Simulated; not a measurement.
TaTiCN:

```xyz
4
Lattice="1.5466 0.8929 5.0848 -1.5466 0.8929 5.0848 0.0000 -1.7858 5.0848" Properties=species:S:1:pos:R:3 pbc="T T T"
Ta    0.0000    0.0000   11.3941
Ti    0.0000    0.0000    3.8806
N     0.0000    0.0000    7.6380
C     0.0000    0.0000   15.2231
```

The cell comes from a database or a generator and needn't be the stable form of this composition.

* Program: an electronic-structure code
* Task: relaxation of cell and atoms
* Functional: PBEsol
* Potentials or basis: built-in PAW
* Cutoff: 420 eV (not typed: the program's choice for these potentials)
* k mesh: 10 × 10 × 10
* Occupations: fermi-dirac, width 0.05 eV
* Spin: no spin polarisation
* Hubbard terms: Ta d U = 4 eV, Ti d U = 4 eV

At the start: volume 10.53 Å³/atom.

Q: How do energy, volume and symmetry change on relaxing?

A: It ends after 9 steps and the volume is 10.35 Å³/atom (-1.7 %); space group R3m (No. 160, to 0.05 Å).

The path:
| step | energy change (eV) | largest force (eV/Å) | volume (Å³) |
| --- | --- | --- | --- |
| 1 | 0.0000 | 0.0941 | 42.13 |
| 2 | -0.0121 | 0.1306 | 41.33 |
| 3 | -0.0127 | 0.0404 | 41.43 |
| 4 | -0.0127 | 0.0075 | 41.45 |
| 5 | -0.0128 | 0.0114 | 41.42 |
| 6 | -0.0128 | 0.0011 | 41.43 |
| 7 | -0.0112 | 0.0010 | 41.43 |
| 8 | -0.0112 | 0.0019 | 41.42 |
| 9 | -0.0112 | 0.0019 | 41.42 |

Final structure:
```yaml
crystal:
  lattice:
    - [1.53781, 0.88786, 5.05563]
    - [-1.53781, 0.88786, 5.05563]
    - [0.00000, -1.77571, 5.05563]
  atoms:
    - { symbol: Ta, position: [0.74728, 0.74728, 0.74728] }
    - { symbol: Ti, position: [0.25385, 0.25385, 0.25385] }
    - { symbol: N, position: [0.50116, 0.50116, 0.50116] }
    - { symbol: C, position: [0.99771, 0.99771, 0.99771] }
```

Caveat: the plane-wave basis is chosen anew once the cell has moved, so the energies of steps on either side of that aren't comparable; the pressure holds a Pulay correction of +0.4 GPa for the finite cutoff; U without spin polarisation on a metal has little footing; the PAW data sets come from PBE, with cores solved anew for the run's functional, which leaves a small shift of forces and pressure.

Run time: the PBEsol+U cell relaxation behind this (4 atoms in its input) took 61 s (wall time) on 2 threads of Arm Neoverse V2, with a peak memory of 0.55 GiB. Launch command: `dft run input.yaml --threads 2 --pin off --max-ram 5632MiB --backend cpu --events-out ev --progress --plain --runs-dir out`. The host was shared with other jobs. The program was a development build.
